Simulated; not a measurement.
# BePd: a two-dimensional strain map, part 3 of 3

The task, for BePd: strain the cell in the xy plane and along z independently.

DFT PBEsol, scalar-relativistic, plane waves, PAW. The steps go on from the part before.

### Step 23. Point p = 0.030, q = 0.015

The input, input.yaml:

```yaml
crystal:
  lattice:
    - [2.89739, 0.0, 0.0]
    - [0.0, 2.89739, 0.0]
    - [0.0, 0.0, 2.855195]
  atoms:
    - { symbol: Be, position: [0.0, 0.0, 0.0] }
    - { symbol: Pd, position: [0.5, 0.5, 0.5] }
basis:
  ecutwfc: 420
kpoints:
  mp_grid: { grid: [16, 16, 16] }
hamiltonian:
  xc: pbesol
scf:
  occupations: { method: gaussian, width: 0.15 }
output:
  forces: true
  stress: true
  eigenvalues: true
```

Run with:

```sh
$ dft run input.yaml --threads 1 --pin off --max-ram 2560MiB --backend cpu --events-out ev --progress --plain --runs-dir out
```

Output (excerpt; [...] marks lines left out):

```text
[...]
SCF converged after 6 iterations
Free energy (F): -6998.152440 eV
[...]
E sigma→0 (E₀):  -6998.147432 eV
Entropy (-TS):   -0.010016 eV (-5.008 meV/atom)
Fermi energy:    15.245899 eV
[...]
--- Forces (eV/Å), atoms counted from 1 ---
  atom   1  Be    -0.00000000     0.00000000     0.00000000
  atom   2  Pd     0.00000000     0.00000000     0.00000000
[...]
--- Stress (GPa, compression-positive) ---
      -14.064388       0.000000       0.000000
        0.000000     -14.064388       0.000000
        0.000000       0.000000     -13.803114
  P = ⅓ Tr σ = -13.9773 GPa (-139.773 kbar)
--- Band table (eV; the first three rows and the last of 405) ---
  k-point 0: bands = ["-69.8162", "-35.4900", "-35.4900", "-35.4890", "6.1190", "10.1554", "10.2011", "13.0497", "13.1100", "13.1100", "20.3802", "20.3802", "20.7909", "28.8828"]
[...]
```

Wall time 5.4 s (1 thread of Arm Neoverse V2, shared host); peak memory 0.38 GiB.

### Step 24. At p = -0.015, q = -0.015

Edit input.yaml of step 23 so:

```diff
@@ -2,5 +2,5 @@
   lattice:
-    - [2.89739, 0.0, 0.0]
-    - [0.0, 2.89739, 0.0]
-    - [0.0, 0.0, 2.855195]
+    - [2.770805, 0.0, 0.0]
+    - [0.0, 2.770805, 0.0]
+    - [0.0, 0.0, 2.770805]
   atoms:
@@ -20 +20,5 @@
   eigenvalues: true
+  write_density: true
+  write_potential: true
+  elf: true
+  volumetric_format: npy
```

Run with:

```sh
$ dft run input.yaml --threads 1 --pin off --max-ram 2560MiB --backend cpu --events-out ev --progress --plain --runs-dir out
```

Output (excerpt; [...] marks lines left out):

```text
[...]
SCF converged after 6 iterations
Free energy (F): -6998.239371 eV
[...]
E sigma→0 (E₀):  -6998.235006 eV
Entropy (-TS):   -0.008729 eV (-4.365 meV/atom)
Fermi energy:    17.830864 eV
[...]
--- Forces (eV/Å), atoms counted from 1 ---
  atom   1  Be    -0.00000000     0.00000000    -0.00000000
  atom   2  Pd     0.00000000     0.00000000     0.00000000
[...]
--- Stress (GPa, compression-positive) ---
        5.950280       0.000000      -0.000000
        0.000000       5.950280       0.000000
        0.000000       0.000000       5.950280
  P = ⅓ Tr σ = 5.9503 GPa (59.503 kbar)
--- Band table (eV; the first three rows and the last of 165) ---
  k-point 0: bands = ["-67.7108", "-33.3584", "-33.3584", "-33.3584", "7.7649", "11.8584", "11.8584", "15.3861", "15.3861", "15.3861", "23.2425", "23.2425", "23.2425", "32.4081"]
[...]
```

Run time: 3 s. Hardware: 1 thread of Arm Neoverse V2, shared host; peak memory 0.32 GiB.

Density in a lattice plane of the grid's cell (edges 2.77 and 2.77 Å, at 0.000 of the third edge), which holds Be.

Values in e/Å³, 12 rows by 12 columns:
```
0.10 0.14 0.20 0.23 0.22 0.21 0.21 0.21 0.22 0.23 0.20 0.14
0.18 0.20 0.23 0.24 0.24 0.23 0.22 0.23 0.24 0.24 0.23 0.20
0.22 0.23 0.24 0.25 0.25 0.25 0.25 0.25 0.25 0.25 0.24 0.23
0.22 0.22 0.24 0.25 0.27 0.28 0.29 0.28 0.27 0.25 0.24 0.22
0.21 0.21 0.23 0.25 0.28 0.31 0.32 0.31 0.28 0.25 0.23 0.21
0.20 0.21 0.22 0.25 0.29 0.32 0.33 0.32 0.29 0.25 0.22 0.21
0.21 0.21 0.23 0.25 0.28 0.31 0.32 0.31 0.28 0.25 0.23 0.21
0.22 0.22 0.24 0.25 0.27 0.28 0.29 0.28 0.27 0.25 0.24 0.22
0.22 0.23 0.24 0.25 0.25 0.25 0.25 0.25 0.25 0.25 0.24 0.23
0.18 0.20 0.23 0.24 0.24 0.23 0.22 0.23 0.24 0.24 0.23 0.20
0.10 0.14 0.20 0.23 0.22 0.21 0.21 0.21 0.22 0.23 0.20 0.14
0.04 0.10 0.18 0.22 0.22 0.21 0.20 0.21 0.22 0.22 0.18 0.10
```
Columns run along the first of these edges and rows up along the second, over one cell in 12 and 12 even steps from the bottom left corner. Atoms in the plane (fractional): Be at (0.00, 0.00).

ELF in the same plane.

Ten even steps from ' ' (0.00) to '@' (0.41):
```
        ::==**@@@@@@@@@@@@@@@@@@@@@@**==::      
      ..--++##@@@@@@@@%%%%%%@@@@@@@@##++--..    
  ....--++##@@@@@@@@%%%%%%%%%%@@@@@@@@##++--....
----==**##@@@@@@@@%%%%%%##%%%%%%@@@@@@@@##**==--
****##%%@@@@@@@@@@%%##########%%@@@@@@@@@@%%##**
%%@@@@@@@@@@@@@@%%##############%%@@@@@@@@@@@@@@
@@@@@@@@@@@@%%%%######******######%%%%@@@@@@@@@@
@@@@@@@@%%%%%%####**************####%%%%%%@@@@@@
@@@@@@%%%%%%######**************######%%%%%%@@@@
@@@@%%%%%%######******************######%%%%%%@@
@@@@@@%%%%%%######**************######%%%%%%@@@@
@@@@@@@@%%%%%%####**************####%%%%%%@@@@@@
@@@@@@@@@@@@%%%%######******######%%%%@@@@@@@@@@
%%@@@@@@@@@@@@@@%%##############%%@@@@@@@@@@@@@@
****##%%@@@@@@@@@@%%##########%%@@@@@@@@@@%%##**
----==**##@@@@@@@@%%%%%%##%%%%%%@@@@@@@@##**==--
  ....--++##@@@@@@@@%%%%%%%%%%@@@@@@@@##++--....
      ..--++##@@@@@@@@%%%%%%@@@@@@@@##++--..    
        ::==**@@@@@@@@@@@@@@@@@@@@@@**==::      
        ..--**%%@@@@@@@@@@@@@@@@@@%%**--..      
```
Columns run along the first of these edges and rows up along the second, over one cell in 24 and 20 even steps from the bottom left corner. Atoms in the plane (fractional): Be at (0.00, 0.00).

Both are smooth fields of the valence electrons: close to the nuclei they are not physical.

### Step 25. Point p = -0.015, q = 0.015

Edit input.yaml of step 24 so:

```diff
@@ -4,3 +4,3 @@
     - [0.0, 2.770805, 0.0]
-    - [0.0, 0.0, 2.770805]
+    - [0.0, 0.0, 2.855195]
   atoms:
@@ -20,5 +20 @@
   eigenvalues: true
-  write_density: true
-  write_potential: true
-  elf: true
-  volumetric_format: npy
```

Run with:

```sh
$ dft run input.yaml --threads 1 --pin off --max-ram 2560MiB --backend cpu --events-out ev --progress --plain --runs-dir out
```

Output (excerpt; [...] marks lines left out):

```text
[...]
SCF converged after 6 iterations
Free energy (F): -6998.250391 eV
[...]
E sigma→0 (E₀):  -6998.246435 eV
Entropy (-TS):   -0.007912 eV (-3.956 meV/atom)
Fermi energy:    17.129117 eV
[...]
--- Forces (eV/Å), atoms counted from 1 ---
  atom   1  Be    -0.00000000     0.00000000     0.00000000
  atom   2  Pd     0.00000000     0.00000000     0.00000000
[...]
--- Stress (GPa, compression-positive) ---
        0.025813       0.000000       0.000000
        0.000000       0.025813       0.000000
        0.000000       0.000000      -0.191009
  P = ⅓ Tr σ = -0.0465 GPa (-0.465 kbar)
--- Band table (eV; the first three rows and the last of 405) ---
  k-point 0: bands = ["-68.2631", "-33.9210", "-33.9152", "-33.9152", "7.3287", "11.3678", "11.4624", "14.7425", "14.7425", "14.8754", "21.9496", "22.8302", "22.8302", "31.2726"]
[...]
```

Run time: 5.3 s. Hardware: 1 thread of Arm Neoverse V2, shared host; peak memory 0.38 GiB.

### Step 26. At p = 0.015, q = -0.015

Edit input.yaml of step 25 so:

```diff
@@ -2,5 +2,5 @@
   lattice:
-    - [2.770805, 0.0, 0.0]
-    - [0.0, 2.770805, 0.0]
-    - [0.0, 0.0, 2.855195]
+    - [2.855195, 0.0, 0.0]
+    - [0.0, 2.855195, 0.0]
+    - [0.0, 0.0, 2.770805]
   atoms:
```

Run with:

```sh
$ dft run input.yaml --threads 1 --pin off --max-ram 2560MiB --backend cpu --events-out ev --progress --plain --runs-dir out
```

Output (excerpt; [...] marks lines left out):

```text
[...]
SCF converged after 6 iterations
Free energy (F): -6998.236193 eV
[...]
E sigma→0 (E₀):  -6998.231775 eV
Entropy (-TS):   -0.008836 eV (-4.418 meV/atom)
Fermi energy:    16.468183 eV
[...]
--- Forces (eV/Å), atoms counted from 1 ---
  atom   1  Be     0.00000000     0.00000000     0.00000000
  atom   2  Pd     0.00000000    -0.00000000    -0.00000000
[...]
--- Stress (GPa, compression-positive) ---
       -6.186321      -0.000000      -0.000000
       -0.000000      -6.186321      -0.000000
       -0.000000      -0.000000      -3.599909
  P = ⅓ Tr σ = -5.3242 GPa (-53.242 kbar)
--- Band table (eV; the first three rows and the last of 405) ---
  k-point 0: bands = ["-68.7969", "-34.4631", "-34.4631", "-34.4477", "6.9077", "10.9433", "11.0364", "14.1078", "14.2504", "14.2504", "21.5490", "21.5490", "22.4278", "30.4755"]
[...]
```

Wall time 5.3 s (1 thread of Arm Neoverse V2, shared host); peak memory 0.38 GiB.

### Step 27. Point p = 0.015, q = 0.015

Edit input.yaml of step 26 so:

```diff
@@ -4,3 +4,3 @@
     - [0.0, 2.855195, 0.0]
-    - [0.0, 0.0, 2.770805]
+    - [0.0, 0.0, 2.855195]
   atoms:
```

Run with:

```sh
$ dft run input.yaml --threads 1 --pin off --max-ram 2560MiB --backend cpu --events-out ev --progress --plain --runs-dir out
```

Output (excerpt; [...] marks lines left out):

```text
[...]
SCF converged after 6 iterations
Free energy (F): -6998.204923 eV
[...]
E sigma→0 (E₀):  -6998.199975 eV
Entropy (-TS):   -0.009895 eV (-4.947 meV/atom)
Fermi energy:    15.854988 eV
[...]
--- Forces (eV/Å), atoms counted from 1 ---
  atom   1  Be    -0.00000000     0.00000000    -0.00000000
  atom   2  Pd     0.00000000    -0.00000000    -0.00000000
[...]
--- Stress (GPa, compression-positive) ---
      -10.099695       0.000000       0.000000
        0.000000     -10.099695       0.000000
        0.000000       0.000000     -10.099695
  P = ⅓ Tr σ = -10.0997 GPa (-100.997 kbar)
--- Band table (eV; the first three rows and the last of 165) ---
  k-point 0: bands = ["-69.3220", "-34.9901", "-34.9901", "-34.9901", "6.5017", "10.5759", "10.5759", "13.6276", "13.6276", "13.6276", "21.1610", "21.1610", "21.1610", "29.7743"]
[...]
```

Run time: 2.3 s. Hardware: 1 thread of Arm Neoverse V2, shared host; peak memory 0.32 GiB.

### Step 28. The scan collected

Energy above the undisturbed cell in meV/atom; points alike by symmetry are filled in, and a dash was not computed:

| p \ q | -0.030 | -0.015 | 0.000 | 0.015 | 0.030 |
| --- | --- | --- | --- | --- | --- |
| -0.030 | 37.7 | 23.1 | 12.5 | 5.5 | 2.3 |
| -0.015 | 12.2 | 4.0 | -0.3 | -1.5 | 0.2 |
| 0.000 | 1.5 | -1.4 | 0.0 | 4.5 | 11.3 |
| 0.015 | 4.4 | 5.6 | 11.7 | 21.2 | 33.1 |
| 0.030 | 19.3 | 24.0 | 33.7 | 47.5 | 63.9 |

Pressure in GPa:

```
 p \ q  -0.030  -0.015  0.000  0.015  0.030
-0.030    17.0    13.1    9.6    6.4    3.5
-0.015     9.5     6.0    2.8    0.0   -2.6
 0.000     3.0    -0.2   -3.0   -5.5   -7.8
 0.015    -2.4    -5.3   -7.9  -10.1  -12.1
 0.030    -7.1    -9.7  -12.0  -14.0  -15.7
```

### Step 29. What came out

The summary covers parts 1 to 3.

| quantity | value |
| --- | --- |
| highest point | 63.9 meV/atom at (p, q) = (0.030, 0.030) |
| lowest point away from the origin | -1.5 meV/atom at (-0.015, 0.015) |

**Reading.** Of the points run, the lowest is (-0.015, 0.015), 1.5 meV/atom below the undisturbed cell, which was taken as given and not relaxed at this level. At |p| = |q| = 0.030, points where p and q have the same sign cost 50.8 meV/atom on average, those of opposite sign 10.8: stretching in the plane is cheaper with a contraction along z.
